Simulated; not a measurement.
**LuAs (Fm-3m): from the first guess to the electronic structure**

Aim: bring LuAs (Fm-3m) to zero pressure, then compute its bands, density of states and charges.

Computed with an electronic-structure code (DFT r²SCAN, scalar-relativistic, plane waves, PAW (the target; the first runs use scalar-relativistic PBE), unless a step's input says otherwise).

## Step 1: The system as given

Symmetry: Fm-3m, No. 225, cubic system. The conventional cell has a = 5.676 Å, b = 5.676 Å, c = 5.676 Å, α = 90.00°, β = 90.00°, γ = 90.00°. Around Lu (site symmetry m-3m) lie 6 As at 2.84 Å. Around As (site symmetry m-3m) lie 6 Lu at 2.84 Å.

As a file:

```cif
data_structure
_symmetry_space_group_name_H-M 'Fm-3m'
_symmetry_Int_Tables_number 225
_cell_length_a 5.6764
_cell_length_b 5.6764
_cell_length_c 5.6764
_cell_angle_alpha 90.000
_cell_angle_beta 90.000
_cell_angle_gamma 90.000
_cell_volume 182.90
loop_
_atom_site_label
_atom_site_type_symbol
_atom_site_symmetry_multiplicity
_atom_site_Wyckoff_symbol
_atom_site_fract_x
_atom_site_fract_y
_atom_site_fract_z
_atom_site_occupancy
Lu1 Lu 4 b 0.50000 0.00000 0.00000 1
As1 As 4 a 0.00000 0.00000 0.00000 1
```

## Step 2: At the starting volume (PBE, 6×6×6 mesh)

Input file input.yaml:

```yaml
crystal:
  lattice:
    - [0.0, 2.838190747, 2.838190747]
    - [2.838190747, 0.0, 2.838190747]
    - [2.838190747, 2.838190747, 0.0]
  atoms:
    - { symbol: Lu, position: [0.5, 0.5, 0.5] }
    - { symbol: As, position: [0.0, 0.0, 0.0] }
basis:
  ecutwfc: 420
  ecutrho_ratio: 4
kpoints:
  mp_grid: { grid: [6, 6, 6] }
hamiltonian:
  xc: pbe
scf:
  occupations: { method: gaussian, width: 0.05 }
output:
  forces: true
  stress: true
  eigenvalues: true
```

Started as:

```
> dft run input.yaml --threads 1 --pin off --max-ram 2560MiB --backend cpu --events-out ev --progress --plain --runs-dir out
```

What it wrote (excerpt; [...] marks lines left out):

```text
Warning: RAYON_NUM_THREADS=1 ignored (pool sized by the plan → 1); use --threads N
[...]
Pseudopotentials: kind: paw
Pseudopotential: Lu, paw, valence charge 25, recommended cutoff 420 eV (normal), Lu.paw
Pseudopotential: As, paw, valence charge 15, recommended cutoff 420 eV (normal), As.paw
Functional definition: PBE
[...]
Crystal: 2 atoms, lattice volume = 45.725 Å³
Basis set: ecut = 420 eV, 893 PW (Γ), exchange–correlation on 54×54×54 points (8 copies of the dense FFT grid, shifted against one another)
Bands: 24, of which v1, the nominal top of the filled ones, is band 20 counted from 1 (19 counted from 0)
Symmetry: 48 space group operations
Space group: Fm-3m (ITA 225), of the structure as read, at distance tolerance 3.6e-5 Å
k-points: 16 of 216
[...]
SCF iter   1: F=—  HF=-19591.426379 eV  |F-HF|=—  |Δ(HF+E_count)|=         —  Δρ=1.37e-3  dr2=1.59e-3  ethr=1.77e-3  ⟨swp⟩=5.1  Hψ=1818  notcnv=0
[...]
SCF iter   6: F=-19591.423840 eV  HF=-19591.423840 eV  |F-HF|=1.06e-8  |Δ(HF+E_count)|=   5.25e-7  Δρ=5.80e-6  dr2=8.23e-9  ethr=2.50e-10  ⟨swp⟩=8.1  Hψ=2327  notcnv=0
[...]
SCF converged after 6 iterations
Free energy (F): -19591.423840 eV
[...]
E sigma→0 (E₀):  -19591.423824 eV
Entropy (-TS):   -0.000031 eV (-0.016 meV/atom)
Fermi energy:    13.288604 eV
[...]
--- Forces (eV/Å), atoms counted from 1 ---
  atom   1  Lu     0.00000000    -0.00000000     0.00000000
  atom   2  As    -0.00000000     0.00000000    -0.00000000
[...]
--- Stress (GPa, compression-positive) ---
        1.092380      -0.000000      -0.000000
       -0.000000       1.092380       0.000000
        0.000000      -0.000000       1.092380
  P = ⅓ Tr σ = 1.0924 GPa (10.924 kbar)
--- Band table (eV; the first three rows and the last of 16) ---
  k-point 0: bands = ["-42.5606", "-21.0079", "-21.0079", "-20.9919", "-20.9919", "-20.9919", "-13.2124", "-13.2124", "-13.2124", "1.9370", "8.6237", "8.6237", "8.6237", "8.6588", "8.7042", "8.7042", "8.7042", "14.1478", "14.1478", "14.1478", "15.0371", "15.0371", "15.0371", "15.9296"]
[...]
```

It took 0.91 s on 1 thread of Intel Xeon 6975P-C (Granite Rapids), shared host; peak memory 0.34 GiB.

Result: volume 22.863 Å³/atom, pressure 1.09 GPa, no gap.

## Step 3: Volume 23.029 Å³/atom (PBE, 6×6×6 mesh)

input.yaml, as its differences from that of step 2:

```diff
@@ -2,5 +2,5 @@
   lattice:
-    - [0.0, 2.838190747, 2.838190747]
-    - [2.838190747, 0.0, 2.838190747]
-    - [2.838190747, 2.838190747, 0.0]
+    - [0.0, 2.8450638315, 2.8450638315]
+    - [2.8450638315, 0.0, 2.8450638315]
+    - [2.8450638315, 2.8450638315, 0.0]
   atoms:
```

Started as:

```
> dft run input.yaml --threads 1 --pin off --max-ram 2560MiB --backend cpu --events-out ev --progress --plain --runs-dir out
```

What it wrote (excerpt; [...] marks lines left out):

```text
Warning: RAYON_NUM_THREADS=1 ignored (pool sized by the plan → 1); use --threads N
[...]
Pseudopotentials: kind: paw
Pseudopotential: Lu, paw, valence charge 25, recommended cutoff 420 eV (normal), Lu.paw
Pseudopotential: As, paw, valence charge 15, recommended cutoff 420 eV (normal), As.paw
Functional definition: PBE
[...]
Crystal: 2 atoms, lattice volume = 46.058 Å³
Basis set: ecut = 420 eV, 893 PW (Γ), exchange–correlation on 54×54×54 points (8 copies of the dense FFT grid, shifted against one another)
Bands: 24, of which v1, the nominal top of the filled ones, is band 20 counted from 1 (19 counted from 0)
Symmetry: 48 space group operations
Space group: Fm-3m (ITA 225), of the structure as read, at distance tolerance 3.6e-5 Å
k-points: 16 of 216
[...]
SCF iter   1: F=—  HF=-19591.427757 eV  |F-HF|=—  |Δ(HF+E_count)|=         —  Δρ=1.32e-3  dr2=1.51e-3  ethr=1.77e-3  ⟨swp⟩=5.1  Hψ=1823  notcnv=0
[...]
SCF iter   6: F=-19591.425501 eV  HF=-19591.425501 eV  |F-HF|=1.36e-8  |Δ(HF+E_count)|=   6.12e-7  Δρ=6.48e-6  dr2=1.02e-8  ethr=2.50e-10  ⟨swp⟩=8.2  Hψ=2336  notcnv=0
[...]
SCF converged after 6 iterations
Free energy (F): -19591.425501 eV
[...]
E sigma→0 (E₀):  -19591.425494 eV
Entropy (-TS):   -0.000014 eV (-0.007 meV/atom)
Fermi energy:    13.179957 eV
[...]
--- Forces (eV/Å), atoms counted from 1 ---
  atom   1  Lu     0.00000000     0.00000000    -0.00000000
  atom   2  As    -0.00000000     0.00000000     0.00000000
[...]
--- Stress (GPa, compression-positive) ---
        0.488397      -0.000000      -0.000000
       -0.000000       0.488397       0.000000
        0.000000      -0.000000       0.488397
  P = ⅓ Tr σ = 0.4884 GPa (4.884 kbar)
--- Band table (eV; the first three rows and the last of 16) ---
  k-point 0: bands = ["-42.7011", "-21.1212", "-21.1212", "-21.1055", "-21.1055", "-21.1055", "-13.3510", "-13.3510", "-13.3510", "1.8538", "8.4872", "8.4872", "8.4872", "8.5207", "8.5653", "8.5653", "8.5653", "14.0186", "14.0186", "14.0186", "14.9246", "14.9246", "14.9246", "15.8065"]
[...]
```

Run time: 1.1 s. Hardware: 1 thread of Intel Xeon 6975P-C (Granite Rapids), shared host; peak memory 0.35 GiB.

Result: volume 23.029 Å³/atom, pressure 0.49 GPa, metallic.

## Step 4: Stepping to 23.169 Å³/atom (PBE, 6×6×6 mesh)

input.yaml, as its differences from that of step 3:

```diff
@@ -2,5 +2,5 @@
   lattice:
-    - [0.0, 2.8450638315, 2.8450638315]
-    - [2.8450638315, 0.0, 2.8450638315]
-    - [2.8450638315, 2.8450638315, 0.0]
+    - [0.0, 2.8508032298, 2.8508032298]
+    - [2.8508032298, 0.0, 2.8508032298]
+    - [2.8508032298, 2.8508032298, 0.0]
   atoms:
```

Started as:

```
> dft run input.yaml --threads 1 --pin off --max-ram 2560MiB --backend cpu --events-out ev --progress --plain --runs-dir out
```

What it wrote (excerpt; [...] marks lines left out):

```text
Warning: RAYON_NUM_THREADS=1 ignored (pool sized by the plan → 1); use --threads N
[...]
Pseudopotentials: kind: paw
Pseudopotential: Lu, paw, valence charge 25, recommended cutoff 420 eV (normal), Lu.paw
Pseudopotential: As, paw, valence charge 15, recommended cutoff 420 eV (normal), As.paw
Functional definition: PBE
[...]
Crystal: 2 atoms, lattice volume = 46.337 Å³
Basis set: ecut = 420 eV, 893 PW (Γ), exchange–correlation on 54×54×54 points (8 copies of the dense FFT grid, shifted against one another)
Bands: 24, of which v1, the nominal top of the filled ones, is band 20 counted from 1 (19 counted from 0)
Symmetry: 48 space group operations
Space group: Fm-3m (ITA 225), of the structure as read, at distance tolerance 3.6e-5 Å
k-points: 16 of 216
[...]
SCF iter   1: F=—  HF=-19591.428120 eV  |F-HF|=—  |Δ(HF+E_count)|=         —  Δρ=1.29e-3  dr2=1.45e-3  ethr=1.77e-3  ⟨swp⟩=5.0  Hψ=1821  notcnv=0
[...]
SCF iter   6: F=-19591.425904 eV  HF=-19591.425904 eV  |F-HF|=1.08e-8  |Δ(HF+E_count)|=   6.02e-7  Δρ=5.98e-6  dr2=9.46e-9  ethr=2.50e-10  ⟨swp⟩=8.1  Hψ=2336  notcnv=0
[...]
SCF converged after 6 iterations
Free energy (F): -19591.425904 eV
[...]
E sigma→0 (E₀):  -19591.425901 eV
Entropy (-TS):   -0.000007 eV (-0.003 meV/atom)
Fermi energy:    13.089980 eV
[...]
--- Forces (eV/Å), atoms counted from 1 ---
  atom   1  Lu     0.00000000    -0.00000000    -0.00000000
  atom   2  As    -0.00000000     0.00000000    -0.00000000
[...]
--- Stress (GPa, compression-positive) ---
       -0.001896      -0.000000      -0.000000
       -0.000000      -0.001896      -0.000000
        0.000000      -0.000000      -0.001896
  P = ⅓ Tr σ = -0.0019 GPa (-0.019 kbar)
--- Band table (eV; the first three rows and the last of 16) ---
  k-point 0: bands = ["-42.8177", "-21.2151", "-21.2151", "-21.1996", "-21.1996", "-21.1996", "-13.4659", "-13.4659", "-13.4659", "1.7848", "8.3739", "8.3739", "8.3739", "8.4062", "8.4501", "8.4501", "8.4501", "13.9117", "13.9117", "13.9117", "14.8313", "14.8313", "14.8313", "15.7044"]
[...]
```

Wall time 0.93 s (1 thread of Intel Xeon 6975P-C (Granite Rapids), shared host); peak memory 0.34 GiB.

Read off: volume 23.169 Å³/atom, pressure 0.00 GPa, metallic.

## Step 5: First run at r²SCAN

input.yaml, as its differences from that of step 4:

```diff
@@ -9,8 +9,8 @@
 basis:
-  ecutwfc: 420
+  ecutwfc: 500
   ecutrho_ratio: 4
 kpoints:
-  mp_grid: { grid: [6, 6, 6] }
+  mp_grid: { grid: [10, 10, 10] }
 hamiltonian:
-  xc: pbe
+  xc: r2scan
 scf:
```

Started as:

```
> dft run input.yaml --threads 1 --pin off --max-ram 2560MiB --backend cpu --events-out ev --progress --plain --runs-dir out
```

What it wrote (excerpt; [...] marks lines left out):

```text
Warning: RAYON_NUM_THREADS=1 ignored (pool sized by the plan → 1); use --threads N
[...]
Pseudopotentials: kind: paw
Pseudopotential: Lu, paw, valence charge 25, recommended cutoff 500 eV (meta_gga), Lu.paw
Pseudopotential: As, paw, valence charge 15, recommended cutoff 500 eV (meta_gga), As.paw
Functional definition: r2SCAN
[...]
Crystal: 2 atoms, lattice volume = 46.337 Å³
Basis set: ecut = 500 eV, 1243 PW (Γ), exchange–correlation on 120×120×120 points (64 copies of the dense FFT grid, shifted against one another)
Bands: 24, of which v1, the nominal top of the filled ones, is band 20 counted from 1 (19 counted from 0)
Symmetry: 48 space group operations
Space group: Fm-3m (ITA 225), of the structure as read, at distance tolerance 3.6e-5 Å
k-points: 47 of 1000
[...]
SCF iter   1: F=—  HF=-19611.688432 eV  |F-HF|=—  |Δ(HF+E_count)|=         —  Δρ=8.96e-3  dr2=3.90e-2  dr2_τ=1.68e-2  ethr=1.77e-3  ⟨swp⟩=5.0  Hψ=5494  notcnv=0
[...]
SCF iter   7: F=-19611.684778 eV  HF=-19611.684778 eV  |F-HF|=3.60e-9  |Δ(HF+E_count)|=   1.18e-7  Δρ=5.86e-6  dr2=8.37e-9  dr2_τ=6.33e-10  ethr=2.17e-10  ⟨swp⟩=3.6  Hψ=5333  notcnv=0
[...]
SCF converged after 7 iterations
Free energy (F): -19611.684778 eV
[...]
E sigma→0 (E₀):  -19611.684590 eV
Entropy (-TS):   -0.000377 eV (-0.189 meV/atom)
Fermi energy:    13.206506 eV
[...]
--- Forces (eV/Å), atoms counted from 1 ---
  atom   1  Lu     0.00000000    -0.00000000    -0.00000000
  atom   2  As    -0.00000000    -0.00000000    -0.00000000
[...]
--- Stress (GPa, compression-positive) ---
       -1.120944      -0.000000       0.000000
       -0.000000      -1.120944      -0.000000
        0.000000      -0.000000      -1.120944
  P = ⅓ Tr σ = -1.1209 GPa (-11.209 kbar)
--- Band table (eV; the first three rows and the last of 47) ---
[... band rows left out ...]
[...]
```

Run time: 5.9 s. Hardware: 1 thread of Intel Xeon 6975P-C (Granite Rapids), shared host; peak memory 0.52 GiB.

This gives: volume 23.169 Å³/atom, pressure -1.12 GPa, a metal on this mesh.

## Step 6: Volume 22.996 Å³/atom

input.yaml, as its differences from that of step 5:

```diff
@@ -2,5 +2,5 @@
   lattice:
-    - [0.0, 2.8508032298, 2.8508032298]
-    - [2.8508032298, 0.0, 2.8508032298]
-    - [2.8508032298, 2.8508032298, 0.0]
+    - [0.0, 2.8436841545, 2.8436841545]
+    - [2.8436841545, 0.0, 2.8436841545]
+    - [2.8436841545, 2.8436841545, 0.0]
   atoms:
```

Started as:

```
> dft run input.yaml --threads 1 --pin off --max-ram 2560MiB --backend cpu --events-out ev --progress --plain --runs-dir out
```

What it wrote (excerpt; [...] marks lines left out):

```text
Warning: RAYON_NUM_THREADS=1 ignored (pool sized by the plan → 1); use --threads N
[...]
Pseudopotentials: kind: paw
Pseudopotential: Lu, paw, valence charge 25, recommended cutoff 500 eV (meta_gga), Lu.paw
Pseudopotential: As, paw, valence charge 15, recommended cutoff 500 eV (meta_gga), As.paw
Functional definition: r2SCAN
[...]
Crystal: 2 atoms, lattice volume = 45.991 Å³
Basis set: ecut = 500 eV, 1211 PW (Γ), exchange–correlation on 120×120×120 points (64 copies of the dense FFT grid, shifted against one another)
Bands: 24, of which v1, the nominal top of the filled ones, is band 20 counted from 1 (19 counted from 0)
Symmetry: 48 space group operations
Space group: Fm-3m (ITA 225), of the structure as read, at distance tolerance 3.6e-5 Å
k-points: 47 of 1000
[...]
SCF iter   1: F=—  HF=-19611.689063 eV  |F-HF|=—  |Δ(HF+E_count)|=         —  Δρ=9.00e-3  dr2=3.89e-2  dr2_τ=1.73e-2  ethr=1.77e-3  ⟨swp⟩=5.1  Hψ=5492  notcnv=0
[...]
SCF iter   7: F=-19611.686521 eV  HF=-19611.686521 eV  |F-HF|=2.31e-9  |Δ(HF+E_count)|=   1.14e-7  Δρ=5.49e-6  dr2=7.03e-9  dr2_τ=5.60e-10  ethr=2.08e-10  ⟨swp⟩=3.6  Hψ=5322  notcnv=0
[...]
SCF converged after 7 iterations
Free energy (F): -19611.686521 eV
[...]
E sigma→0 (E₀):  -19611.686335 eV
Entropy (-TS):   -0.000373 eV (-0.186 meV/atom)
Fermi energy:    13.331003 eV
[...]
--- Forces (eV/Å), atoms counted from 1 ---
  atom   1  Lu     0.00000000    -0.00000000     0.00000000
  atom   2  As    -0.00000000    -0.00000000    -0.00000000
[...]
--- Stress (GPa, compression-positive) ---
       -0.494367      -0.000000       0.000000
       -0.000000      -0.494367      -0.000000
       -0.000000       0.000000      -0.494367
  P = ⅓ Tr σ = -0.4944 GPa (-4.944 kbar)
--- Band table (eV; the first three rows and the last of 47) ---
[... band rows left out ...]
[...]
```

It took 5.4 s on 1 thread of Intel Xeon 6975P-C (Granite Rapids), shared host; peak memory 0.52 GiB.

This gives: volume 22.996 Å³/atom, pressure -0.49 GPa, a metal on this mesh.

## Step 7: Volume 22.864 Å³/atom

input.yaml, as its differences from that of step 6:

```diff
@@ -2,5 +2,5 @@
   lattice:
-    - [0.0, 2.8436841545, 2.8436841545]
-    - [2.8436841545, 0.0, 2.8436841545]
-    - [2.8436841545, 2.8436841545, 0.0]
+    - [0.0, 2.8382440732, 2.8382440732]
+    - [2.8382440732, 0.0, 2.8382440732]
+    - [2.8382440732, 2.8382440732, 0.0]
   atoms:
```

Started as:

```
> dft run input.yaml --threads 1 --pin off --max-ram 2560MiB --backend cpu --events-out ev --progress --plain --runs-dir out
```

What it wrote (excerpt; [...] marks lines left out):

```text
Warning: RAYON_NUM_THREADS=1 ignored (pool sized by the plan → 1); use --threads N
[...]
Pseudopotentials: kind: paw
Pseudopotential: Lu, paw, valence charge 25, recommended cutoff 500 eV (meta_gga), Lu.paw
Pseudopotential: As, paw, valence charge 15, recommended cutoff 500 eV (meta_gga), As.paw
Functional definition: r2SCAN
[...]
Crystal: 2 atoms, lattice volume = 45.728 Å³
Basis set: ecut = 500 eV, 1211 PW (Γ), exchange–correlation on 120×120×120 points (64 copies of the dense FFT grid, shifted against one another)
Bands: 24, of which v1, the nominal top of the filled ones, is band 20 counted from 1 (19 counted from 0)
Symmetry: 48 space group operations
Space group: Fm-3m (ITA 225), of the structure as read, at distance tolerance 3.6e-5 Å
k-points: 47 of 1000
[...]
SCF iter   1: F=—  HF=-19611.688517 eV  |F-HF|=—  |Δ(HF+E_count)|=         —  Δρ=9.04e-3  dr2=3.88e-2  dr2_τ=1.76e-2  ethr=1.77e-3  ⟨swp⟩=5.1  Hψ=5492  notcnv=0
[...]
SCF iter   7: F=-19611.686936 eV  HF=-19611.686936 eV  |F-HF|=1.85e-9  |Δ(HF+E_count)|=   1.13e-7  Δρ=5.53e-6  dr2=6.57e-9  dr2_τ=6.09e-10  ethr=1.90e-10  ⟨swp⟩=3.6  Hψ=5341  notcnv=0
[...]
SCF converged after 7 iterations
Free energy (F): -19611.686936 eV
[...]
E sigma→0 (E₀):  -19611.686751 eV
Entropy (-TS):   -0.000371 eV (-0.185 meV/atom)
Fermi energy:    13.427023 eV
[...]
--- Forces (eV/Å), atoms counted from 1 ---
  atom   1  Lu     0.00000000     0.00000000     0.00000000
  atom   2  As    -0.00000000     0.00000000     0.00000000
[...]
--- Stress (GPa, compression-positive) ---
       -0.001957      -0.000000      -0.000000
        0.000000      -0.001957       0.000000
        0.000000      -0.000000      -0.001957
  P = ⅓ Tr σ = -0.0020 GPa (-0.020 kbar)
--- Band table (eV; the first three rows and the last of 47) ---
[... band rows left out ...]
[...]
```

Wall time 4.6 s (1 thread of Intel Xeon 6975P-C (Granite Rapids), shared host); peak memory 0.51 GiB.

This gives: volume 22.864 Å³/atom, pressure 0.00 GPa, no gap.

## Step 8: The volume search in one table

| step | level | mesh | relaxed | volume (Å³/atom) | pressure (GPa) |
| --- | --- | --- | --- | --- | --- |
| 2 | PBE | 6×6×6 | nothing | 22.863 | 1.09 |
| 3 | PBE | 6×6×6 | nothing | 23.029 | 0.49 |
| 4 | PBE | 6×6×6 | nothing | 23.169 | 0.00 |
| 5 | r²SCAN | 10×10×10 | nothing | 23.169 | -1.12 |
| 6 | r²SCAN | 10×10×10 | nothing | 22.996 | -0.49 |
| 7 | r²SCAN | 10×10×10 | nothing | 22.864 | 0.00 |

[end of part 1 of 2]
